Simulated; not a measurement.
# BP: stress in a strained cell

BP is deformed so: equal xx and yy strain of +1 %. What stress and forces result, by LAPW, PAW and all-electron datasets made for the crystal?

Method: DFT LDA, scalar-relativistic.

### 1 The structure to begin with

Symmetry: F-43m, No. 216, cubic system. Conventional cell: a = 4.538 Å, b = 4.538 Å, c = 4.538 Å, α = 90.00°, β = 90.00°, γ = 90.00°. B (site symmetry -43m) is surrounded by 4 P at 1.97 Å. Around P (site symmetry -43m) lie 4 B at 1.97 Å.

Coordinates:

```xyz
2
Lattice="0.0000 2.2690 2.2690 2.2690 0.0000 2.2690 2.2690 2.2690 0.0000" Properties=species:S:1:pos:R:3 pbc="T T T"
B     0.0000    0.0000    0.0000
P     3.4035    3.4035    3.4035
```

Atoms are numbered in the order of the input: B1, P2.

### 2 After the deformation

Space group F-43m before, I-4m2 after.

### 3 Full-potential LAPW

Input file input.yaml:

```yaml
crystal:
  lattice:
    - [0.0, 2.29169, 2.269]
    - [2.29169, 0.0, 2.269]
    - [2.29169, 2.29169, 0.0]
  atoms:
    - { symbol: B, position: [0.0, 0.0, 0.0] }
    - { symbol: P, position: [0.75, 0.75, 0.75] }
kpoints:
  mp_grid: { grid: [12, 12, 12] }
  band_path:
    path:
      - [0.0, 0.0, 0.0]
      - [0.0, 0.5, 0.5]
      - [0.25, 0.75, 0.5]
      - [0.0, 0.5, 0.0]
      - [0.0, 0.0, 0.0]
      - [0.5, 0.5, 0.0]
      - [0.3775125, 0.6224875, 0.0]
      - [-0.3775125, 0.3775125, 0.0]
      - [0.0, 0.0, 0.0]
    npoints: 5
scf:
  occupations: { method: fermi_dirac, width: 0.08 }
hamiltonian:
  xc: lda
  pseudopotentials: { kind: all_electron, lapw: { basis_error: 0.0005 } }
output:
  forces: true
  stress: true
  eigenvalues: true
```

Run with:

```console
> dft run input.yaml --threads 1 --pin off --max-ram 3072MiB --backend cpu --events-out ev --progress --plain --runs-dir out
```

The log of the run, shortened:

```text
LAPW: plane waves up to 8.973 Å⁻¹, error target 5.0e-4 eV per atom; small_component_spin mean_spin; B in spheres of 0.916 Å, 5 of its electrons in bands, Dirac shells []; P in spheres of 1.062 Å, 13 of its electrons in bands, Dirac shells []
[...]
Pseudopotentials: kind: all_electron
Pseudopotential: B, LAPW, valence charge 5, Koelling and Harmon's equation, gaussian nucleus
Pseudopotential: P, LAPW, valence charge 13, Koelling and Harmon's equation, gaussian nucleus
Functional definition: SPW92
[...]
Crystal: 2 atoms, lattice volume = 23.833 Å³
Basis set: ecut = 306.77269198543286 eV, 283 PW (Γ), exchange–correlation at level 2
Bands: 13, of which v1, the nominal top of the filled ones, is band 9 counted from 1 (8 counted from 0)
Symmetry: 8 space group operations
Space group: I-4m2 (ITA 119), of the structure as read, at distance tolerance 2.9e-5 Å
k-points: 163 of 1728 (time reversal used)
[...]
SCF iter   1: F=—  HF=-9951.041303 eV  |F-HF|=—  |Δ(HF+E_count)|=         —  Δρ=8.51e-2  dr2=1.96e0  ethr=1.09e-2  ⟨swp⟩=2.0  Hψ=15793  notcnv=0
[...]
the basis was enlarged: its passes take 1.4 MiB over the memory plan, 1 of 1 planned eigensolver slots
[...]
SCF iter   6: F=-9950.290605 eV  HF=-9950.290605 eV  |F-HF|=4.95e-10  |Δ(HF+E_count)|=  6.71e-10  Δρ=9.19e-6  dr2=9.51e-9  ethr=1.41e-8  ⟨swp⟩=2.4  Hψ=5341  notcnv=0
[...]
NSCF: frozen V_eff on 41 k-points
SCF converged after 6 iterations
Free energy (F): -9950.290605 eV
[...]
E sigma→0 (E₀):  -9950.290601 eV
Entropy (-TS):   -0.000007 eV (-0.004 meV/atom)
Fermi energy:    10.290691 eV
[...]
--- Forces (eV/Å), atoms counted from 1 ---
  atom   1  B     -0.00000000     0.00000000    -0.00000000
  atom   2  P      0.00000000     0.00000000     0.00000000
[...]
--- Stress (GPa, compression-positive) ---
       -9.084234       0.000000       0.000000
        0.000000      -9.084234       0.000000
        0.000000       0.000000      -6.505379
  P = ⅓ Tr σ = -8.2246 GPa (-82.246 kbar)
--- Band table (eV; the first three rows and the last of 163) ---
  k-point 0: bands = ["-161.1635", "-157.6324", "-108.9770", "-108.9761", "-108.9761", "-5.5107", "9.6783", "9.6783", "9.7732", "13.0211", "13.0767", "13.0767", "16.7596"]
[...]
```

It took 12 s on 1 thread of Intel Xeon 6975P-C (Granite Rapids), shared host; peak memory 0.39 GiB.

In short: pressure -8.22 GPa; gap 1.06 eV, indirect from Γ to Γ–M.

### 4 PAW with frozen cores

Input file input.yaml:

```yaml
crystal:
  lattice:
    - [0.0, 2.29169, 2.269]
    - [2.29169, 0.0, 2.269]
    - [2.29169, 2.29169, 0.0]
  atoms:
    - { symbol: B, position: [0.0, 0.0, 0.0] }
    - { symbol: P, position: [0.75, 0.75, 0.75] }
kpoints:
  mp_grid: { grid: [12, 12, 12] }
scf:
  occupations: { method: fermi_dirac, width: 0.08 }
hamiltonian:
  xc: lda
  pseudopotentials: { kind: paw }
output:
  forces: true
  stress: true
  eigenvalues: true
  efg: { contact_densities: true }
```

Run with:

```console
> dft run input.yaml --threads 1 --pin off --max-ram 3072MiB --backend cpu --events-out ev --progress --plain --runs-dir out
```

The log of the run, shortened:

```text
[...]
Pseudopotentials: kind: paw
Pseudopotential: B, paw, valence charge 3, recommended cutoff 420 eV (normal)
Pseudopotential: P, paw, valence charge 5, recommended cutoff 420 eV (normal)
Functional definition: SPW92
[...]
Crystal: 2 atoms, lattice volume = 23.833 Å³
Basis set: ecut = 420 eV, 459 PW (Γ)
Bands: 8, of which v1, the nominal top of the filled ones, is band 4 counted from 1 (3 counted from 0)
Symmetry: 8 space group operations
Space group: I-4m2 (ITA 119), of the structure as read, at distance tolerance 2.9e-5 Å
k-points: 163 of 1728 (time reversal used)
[...]
SCF iter   1: F=—  HF=-876.605967 eV  |F-HF|=—  |Δ(HF+E_count)|=         —  Δρ=5.29e-3  dr2=5.61e-3  ethr=1.77e-3  ⟨swp⟩=6.1  Hψ=12027  notcnv=0
[...]
SCF iter   6: F=-876.604756 eV  HF=-876.604756 eV  |F-HF|=9.72e-11  |Δ(HF+E_count)|=   5.15e-8  Δρ=1.93e-6  dr2=4.42e-10  ethr=1.25e-9  ⟨swp⟩=6.3  Hψ=7104  notcnv=0
[...]
Entropy (-TS):   -0.000008 eV (-0.004 meV/atom)
Fermi energy:    9.367407 eV
[...]
--- Forces (eV/Å), atoms counted from 1 ---
  atom   1  B     -0.00000000     0.00000000     0.00000000
  atom   2  P      0.00000000     0.00000000     0.00000000
[...]
--- Stress (GPa, compression-positive) ---
       -9.066589      -0.000000       0.000000
        0.000000      -9.066589       0.000000
       -0.000000       0.000000      -6.488970
  P = ⅓ Tr σ = -8.2074 GPa (-82.074 kbar)
--- PAW observables at the nuclei: V_zz in 10²¹ V/m², potentials from the cell's mean, atoms counted from 1 ---
  atom   1  B  V_zz =    -0.009519   η = 0.0000   by run symmetry: allowed
            electrostatic potential = -325.721208 V   contact ρ = 475.361346 e/Å³
  atom   2  P  V_zz =    -0.049972   η = 0.0000   by run symmetry: allowed
            electrostatic potential = -1495.499801 V   contact ρ = 15875.980646 e/Å³
--- Band table (eV; the first three rows and the last of 163) ---
  k-point 0: bands = ["-6.4338", "8.7558", "8.7558", "8.8506", "12.0975", "12.1530", "12.1530", "15.8354"]
[...]
```

Wall time 2.1 s (1 thread of Intel Xeon 6975P-C (Granite Rapids), shared host); peak memory 0.42 GiB.

This run gives: pressure -8.21 GPa; gap on the k mesh 1.06 eV; Vzz B1 -0.01 (η = 0.00), P2 -0.05 (η = 0.00) (10²¹ V/m²).

### 5 Datasets made for this crystal

input.yaml, as its differences from that of step 4:

```diff
@@ -14,3 +14,3 @@
   xc: lda
-  pseudopotentials: { kind: paw }
+  pseudopotentials: { kind: all_electron, datasets: crystal }
 output:
```

Run with:

```console
> dft run input.yaml --threads 1 --pin off --max-ram 3072MiB --backend cpu --events-out ev --progress --plain --runs-dir out
```

The log of the run, shortened:

```text
[...]
Pseudopotentials: kind: all_electron
Pseudopotential: B, paw, valence charge 3, recommended cutoff 280 eV (normal), Koelling and Harmon's equation, gaussian nucleus
Pseudopotential: P, paw, valence charge 13, recommended cutoff 280 eV (normal), Koelling and Harmon's equation, gaussian nucleus
Functional definition: SPW92
[...]
Crystal: 2 atoms, lattice volume = 23.833 Å³
Basis set: ecut = 280 eV, 259 PW (Γ)
Bands: 8, of which v1, the nominal top of the filled ones, is band 4 counted from 1 (3 counted from 0)
Symmetry: 8 space group operations
Space group: I-4m2 (ITA 119), of the structure as read, at distance tolerance 2.9e-5 Å
k-points: 163 of 1728 (time reversal used)
[...]
SCF iter   1: F=—  HF=-9950.803160 eV  |F-HF|=—  |Δ(HF+E_count)|=         —  Δρ=9.08e-2  dr2=2.11e0  ethr=2.37e-2  ⟨swp⟩=2.1  Hψ=7734  notcnv=0
[...]
--- Forces (eV/Å), atoms counted from 1 ---
  atom   1  B     -0.00000000     0.00000000     0.00000000
  atom   2  P      0.00000000     0.00000000     0.00000000
[...]
--- Stress (GPa, compression-positive) ---
       -9.087764      -0.000000      -0.000000
       -0.000000      -9.087764       0.000000
        0.000000       0.000000      -6.508810
  P = ⅓ Tr σ = -8.2281 GPa (-82.281 kbar)
  It holds what live shells' own plane waves past their cutoff add
--- PAW observables at the nuclei: V_zz in 10²¹ V/m², potentials from the cell's mean, atoms counted from 1 ---
  atom   1  B  V_zz =    -0.008285   η = 0.0000   by run symmetry: allowed
            electrostatic potential = -323.757580 V   contact ρ = 475.392729 e/Å³
  atom   2  P  V_zz =    -0.049414   η = 0.0000   by run symmetry: allowed
            electrostatic potential = -1492.222072 V   contact ρ = 15888.675281 e/Å³
--- Band table (eV; the first three rows and the last of 163) ---
  k-point 0: bands = ["-5.5106", "9.6783", "9.6783", "9.7731", "13.0211", "13.0766"]
[...]
```

It took 5.7 s on 1 thread of Intel Xeon 6975P-C (Granite Rapids), shared host; peak memory 0.49 GiB.

In short: pressure -8.23 GPa; gap on the k mesh 1.06 eV; Vzz B1 -0.01 (η = 0.00), P2 -0.05 (η = 0.00) (10²¹ V/m²).

### 6 Side by side

Stress (GPa, compression positive):

```
          method     xx     yy     zz    yz    xz    xy
            LAPW  -9.08  -9.08  -6.51  0.00  0.00  0.00
             PAW  -9.07  -9.07  -6.49  0.00  0.00  0.00
crystal datasets  -9.09  -9.09  -6.51  0.00  0.00  0.00
```

```
          method  pressure (GPa)  gap on the k mesh (eV)  Vzz B1 (10²¹ V/m²)  Vzz P2 (10²¹ V/m²)  SCF cycles, all passes
            LAPW           -8.22                    1.06                   –                   –                       6
             PAW           -8.21                    1.06               -0.01               -0.05                       6
crystal datasets           -8.23                    1.06               -0.01               -0.05                       7
```

### 7 Summary of results

| quantity | value |
| --- | --- |
| pressure | LAPW -8.22, PAW -8.21, crystal datasets -8.23 GPa |
| largest shear or deviatoric stress (LAPW) | 1.72 GPa |

What this shows: The largest part of the stress beyond the pressure is 1.72 GPa in size, in the zz component; the atoms are carried along and not relaxed. No run of the undeformed cell stands beside it, so the pressure holds what the given cell had before the change. PAW: stress within 0.02 GPa of LAPW. Crystal datasets: stress within 0.01 GPa of LAPW.
